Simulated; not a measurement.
# CH3F3SeSi: a spread of methods and bases, part 2 of 2

Gaussian basis; the settings change from run to run. Earlier steps stand in the parts before.

### Step 7. B3LYP5/def2-TZVPD

Set apart from the defaults: atoms shaken by 0.03 Å.

The input, in.yaml:

```yaml
crystal:
  periodic: [false, false, false]
  atoms:
    - {symbol: C, position_ang: [-0.167956, -1.239464, 0.978202]}
    - {symbol: Se, position_ang: [1.402332, -0.423147, 0.112563]}
    - {symbol: Si, position_ang: [0.255843, 1.122274, -0.931763]}
    - {symbol: F, position_ang: [-0.863727, 0.584728, -1.915198]}
    - {symbol: F, position_ang: [1.239637, 2.000735, -1.789157]}
    - {symbol: F, position_ang: [-0.547766, 2.077498, 0.025409]}
    - {symbol: H, position_ang: [0.232643, -2.099452, 1.527323]}
    - {symbol: H, position_ang: [-0.891207, -1.620719, 0.237555]}
    - {symbol: H, position_ang: [-0.617205, -0.464635, 1.664339]}
basis:
  gaussian: {orbitals: def2-TZVPD}
hamiltonian: {xc: {name: B3LYP5}}
output: {forces: true}
```

Started as:

```
> dft run in.yaml --threads 4 --pin off --events-out ev --progress --plain --max-ram 11315MiB
```

The log of the run, shortened:

```text
Functional definition: B3LYP5
  name "B3LYP5"
  cite "Stephens, Devlin, Chabalowski & Frisch, J. Phys. Chem. 98, 11623 (1994) doi:10.1021/j100096a001"
  cite "Becke, Phys. Rev. A 38, 3098 (1988) doi:10.1103/PhysRevA.38.3098"
  cite "Lee, Yang & Parr, Phys. Rev. B 37, 785 (1988) doi:10.1103/PhysRevB.37.785"
  cite "Vosko, Wilk & Nusair, Can. J. Phys. 58, 1200 (1980) doi:10.1139/p80-159"
[...]
1651 factors; their error is unknown
[...]
mean field -82467.33208525 eV, -3030.6185557674 hartree, gradient 1.1e-5 eV, S^2 0.000000; 0 other end points of the search recorded, 0 dependent functions left out
[...]
reference -82467.33239618 eV, -3030.6185671939 hartree; 42, 42 occupied and 242, 242 virtual orbitals, 1651 factors
Total energy: -82467.33239618 eV, -3030.6185671939 hartree
Atom 0 at    -0.167956    -1.239464     0.978202 Å, force    -0.730036     0.239343     0.622217 eV/Å
Atom 1 at     1.402332    -0.423147     0.112563 Å, force     0.509512    -0.450053     0.078104 eV/Å
Atom 2 at     0.255843     1.122274    -0.931763 Å, force    -0.390280     0.317652    -0.595624 eV/Å
Atom 3 at    -0.863727     0.584728    -1.915198 Å, force    -0.021811    -0.250024    -0.102417 eV/Å
Atom 4 at     1.239637     2.000735    -1.789157 Å, force     0.292355     0.213012    -0.164241 eV/Å
Atom 5 at    -0.547766     2.077498     0.025409 Å, force    -0.163662     0.328023     0.458705 eV/Å
Atom 6 at     0.232643    -2.099452     1.527323 Å, force    -0.167074     0.353949     0.059083 eV/Å
Atom 7 at    -0.891207    -1.620719     0.237555 Å, force     0.316606     0.366083     0.322320 eV/Å
Atom 8 at    -0.617205    -0.464635     1.664339 Å, force     0.354389    -1.117985    -0.678146 eV/Å
Dipole moment:    -0.036334    -0.448273     0.366765 e Å
```

Wall time 9 s (4 threads of Arm Neoverse V2, shared host); peak memory 1.1 GiB.

Largest force 1.355 eV/Å, dipole 2.79 D.

### Step 8. r2SCANh/cc-pVTZ-DK

Set apart from the defaults: charge -1, multiplicity 2.

The input, in.yaml:

```yaml
crystal:
  periodic: [false, false, false]
  atoms:
    - {symbol: C, position_ang: [-0.160042, -1.247482, 0.982487]}
    - {symbol: Se, position_ang: [1.402002, -0.434566, 0.112005]}
    - {symbol: Si, position_ang: [0.250514, 1.152784, -0.932244]}
    - {symbol: F, position_ang: [-0.842206, 0.572094, -1.911845]}
    - {symbol: F, position_ang: [1.238905, 2.045374, -1.771342]}
    - {symbol: F, position_ang: [-0.538496, 2.091037, 0.061814]}
    - {symbol: H, position_ang: [0.232097, -2.079007, 1.564246]}
    - {symbol: H, position_ang: [-0.856380, -1.617733, 0.234292]}
    - {symbol: H, position_ang: [-0.637894, -0.528801, 1.643486]}
basis:
  gaussian: {orbitals: cc-pVTZ-DK}
total_charge: -1
magnetization: {spin_polarized: true, initial_magnetization: 1}
hamiltonian: {xc: {name: r2SCANh}}
output: {forces: true}
```

The command is unchanged.

The log of the run, shortened:

```text
Functional definition: r2SCANh
  name "r2SCANh"
  cite "Bursch, Neugebauer, Ehlert & Grimme, J. Chem. Phys. 156, 134105 (2022) doi:10.1063/5.0086040"
  cite "Furness, Kaplan, Ning, Perdew & Sun, J. Phys. Chem. Lett. 11, 8208 (2020) doi:10.1021/acs.jpclett.0c02405"
  cite "Furness, Kaplan, Ning, Perdew & Sun, J. Phys. Chem. Lett. 11, 9248 (2020) doi:10.1021/acs.jpclett.0c03077"
  parent r2scan
[...]
1440 factors; their error is unknown
[...]
mean field -83262.15447797 eV, -3059.8277399500 hartree, gradient 3.3e-5 eV, S^2 0.755368; 3 other end points of the search recorded, 0 dependent functions left out
[...]
reference -83262.15449022 eV, -3059.8277404003 hartree; 43, 42 occupied and 196, 197 virtual orbitals, 1440 factors
Total energy: -83262.15449022 eV, -3059.8277404003 hartree
Relativity: scalar
Atom 0 at    -0.160042    -1.247482     0.982487 Å, force    -1.731846    -0.823320     0.905235 eV/Å
Atom 1 at     1.402002    -0.434566     0.112005 Å, force     2.436820     1.151984    -1.268361 eV/Å
Atom 2 at     0.250514     1.152784    -0.932244 Å, force     0.993762    -2.616589     1.861721 eV/Å
Atom 3 at    -0.842206     0.572094    -1.911845 Å, force    -0.814368     0.242582    -1.314637 eV/Å
Atom 4 at     1.238905     2.045374    -1.771342 Å, force     0.103987     0.922535    -0.725616 eV/Å
Atom 5 at    -0.538496     2.091037     0.061814 Å, force    -0.575543     1.436186     0.235505 eV/Å
Atom 6 at     0.232097    -2.079007     1.564246 Å, force     0.098876    -0.364389     0.265897 eV/Å
Atom 7 at    -0.856380    -1.617733     0.234292 Å, force    -0.274378    -0.067275    -0.099866 eV/Å
Atom 8 at    -0.637894    -0.528801     1.643486 Å, force    -0.237309     0.118285     0.140120 eV/Å
Dipole moment:    -0.056397     0.511095    -0.385196 e Å
```

Run time: 23 s. Hardware: 4 threads of Arm Neoverse V2, shared host; peak memory 1.1 GiB.

Largest force 3.362 eV/Å, ⟨S²⟩ 0.755.

### Step 9. r2SCAN0/6-31G*

Set apart from the defaults: D3(BJ) with three-body dispersion.

in.yaml, as its differences from that of step 8:

```diff
@@ -13,6 +13,3 @@
 basis:
-  gaussian: {orbitals: cc-pVTZ-DK}
-total_charge: -1
-magnetization: {spin_polarized: true, initial_magnetization: 1}
-hamiltonian: {xc: {name: r2SCANh}}
-output: {forces: true}
+  gaussian: {orbitals: "6-31G*"}
+hamiltonian: {xc: {name: r2SCAN0}, dispersion: d3bjatm}
```

The command is unchanged.

The log of the run, shortened:

```text
Functional definition: r2SCAN0
  name "r2SCAN0"
  cite "Bursch, Neugebauer, Ehlert & Grimme, J. Chem. Phys. 156, 134105 (2022) doi:10.1063/5.0086040"
  cite "Furness, Kaplan, Ning, Perdew & Sun, J. Phys. Chem. Lett. 11, 8208 (2020) doi:10.1021/acs.jpclett.0c02405"
  cite "Furness, Kaplan, Ning, Perdew & Sun, J. Phys. Chem. Lett. 11, 9248 (2020) doi:10.1021/acs.jpclett.0c03077"
  parent r2scan
[...]
1109 factors; integrals over basis functions are off by at most 7.6e-4 eV
[...]
mean field -82454.74599200 eV, -3030.1560253717 hartree, gradient 2.3e-5 eV, S^2 0.000000; 0 other end points of the search recorded, 0 dependent functions left out
reference -82454.74600026 eV, -3030.1560256753 hartree; 42, 42 occupied and 78, 78 virtual orbitals, 1109 factors
Total energy: -82454.81539852 eV, -3030.1585760145 hartree
```

Run time: 2.9 s. Hardware: 4 threads of Arm Neoverse V2, shared host; peak memory 0.31 GiB.

### Step 10. wB97X/aug-cc-pVDZ

Options: the search for lower states set to full.

in.yaml, as its differences from that of step 9:

```diff
@@ -13,3 +13,5 @@
 basis:
-  gaussian: {orbitals: "6-31G*"}
-hamiltonian: {xc: {name: r2SCAN0}, dispersion: d3bjatm}
+  gaussian: {orbitals: aug-cc-pVDZ}
+hamiltonian: {xc: {name: wB97X}}
+scf: {lower_state_search: full}
+output: {forces: true}
```

Launched as before.

The log of the run, shortened:

```text
Functional definition: wB97X
  name "wB97X"
  cite "Chai & Head-Gordon, J. Chem. Phys. 128, 084106 (2008) doi:10.1063/1.2834918"
  cite "Becke, J. Chem. Phys. 107, 8554 (1997) doi:10.1063/1.475007"
[...]
  # The coefficients of nought are those of the uniform gas.
[...]
      + exact_x_lr(omega)
[...]
      + integral(e_c_pw_opposite_spin*poly(b97_u_opposite, 1, cos1, cos2, cos3, cos4))
1805 factors; integrals over basis functions are off by at most 6.6e-4 eV
613 factors; integrals over basis functions are off by at most 8.8e-6 eV
[...]
mean field -82468.51056594 eV, -3030.6618641341 hartree, gradient 4.2e-5 eV, S^2 0.000000; 0 other end points of the search recorded, 0 dependent functions left out
[...]
reference -82468.51050836 eV, -3030.6618620181 hartree; 42, 42 occupied and 140, 140 virtual orbitals, 1805 factors
Total energy: -82468.51050836 eV, -3030.6618620181 hartree
Atom 0 at    -0.160042    -1.247482     0.982487 Å, force     0.240953     0.138968    -0.145539 eV/Å
Atom 1 at     1.402002    -0.434566     0.112005 Å, force     0.093810    -0.111408     0.072607 eV/Å
Atom 2 at     0.250514     1.152784    -0.932244 Å, force     0.877024    -1.258637     0.834672 eV/Å
Atom 3 at    -0.842206     0.572094    -1.911845 Å, force    -1.167086    -0.590498    -1.031820 eV/Å
Atom 4 at     1.238905     2.045374    -1.771342 Å, force     1.055128     0.984917    -0.920703 eV/Å
Atom 5 at    -0.538496     2.091037     0.061814 Å, force    -0.848392     0.994616     1.029482 eV/Å
Atom 6 at     0.232097    -2.079007     1.564246 Å, force     0.034342    -0.188563     0.140396 eV/Å
Atom 7 at    -0.856380    -1.617733     0.234292 Å, force    -0.166720    -0.102757    -0.142240 eV/Å
Atom 8 at    -0.637894    -0.528801     1.643486 Å, force    -0.119059     0.133362     0.163146 eV/Å
Dipole moment:    -0.080739    -0.416426     0.333700 e Å
```

Wall time 11 s (4 threads of Arm Neoverse V2, shared host); peak memory 0.87 GiB.

Largest force 1.746 eV/Å, dipole 2.59 D.

### Step 11. The runs in one table

```csv
level,charge,multiplicity,geometry,functions,energy (eV),time
rPW86-PBE/def2-SVPD,0,3,relaxed,178,-82493.643,73 s
PBEsol/def2-TZVPP,0,1,relaxed,256,-82364.698,2.1 s
SPW92/def2-TZVPD,0,1,relaxed,284,-82288.478,2.6 s
B2PLYP/def2-mTZVPP,0,1,shaken,169,-82450.983,11 s
wB97/STO-3G,0,3,relaxed,50,-81513.604,3.3 s
B3LYP5/def2-TZVPD,0,1,shaken,284,-82467.332,9 s
r2SCANh/cc-pVTZ-DK,-1,2,relaxed,239,-83262.154,23 s
r2SCAN0/6-31G*,0,1,relaxed,120,-82454.815,2.9 s
wB97X/aug-cc-pVDZ,0,1,relaxed,182,-82468.511,11 s
```

### Step 12. Outcome

What follows sums up all 2 parts.

```
                                         quantity                      value
                                             runs                          9
                                         quickest   PBEsol/def2-TZVPP, 2.1 s
                                          slowest  rPW86-PBE/def2-SVPD, 73 s
spread of total energies, same state and geometry                   180.0 eV
                  dipole, same state and geometry             2.53 to 2.59 D
```

rPW86-PBE/def2-SVPD took 35 times as long as PBEsol/def2-TZVPP. The jobs differ in tasks and options as well as level. Total energies at one charge and spin differ by 180 eV between levels, so only differences within one level mean anything. At the PBE0-D4/def2-TZVP geometry and in the same state, the sound runs without point charges leave forces up to 1.75 eV/Å (wB97X/aug-cc-pVDZ), against 20.7 eV/Å where the atoms were moved.
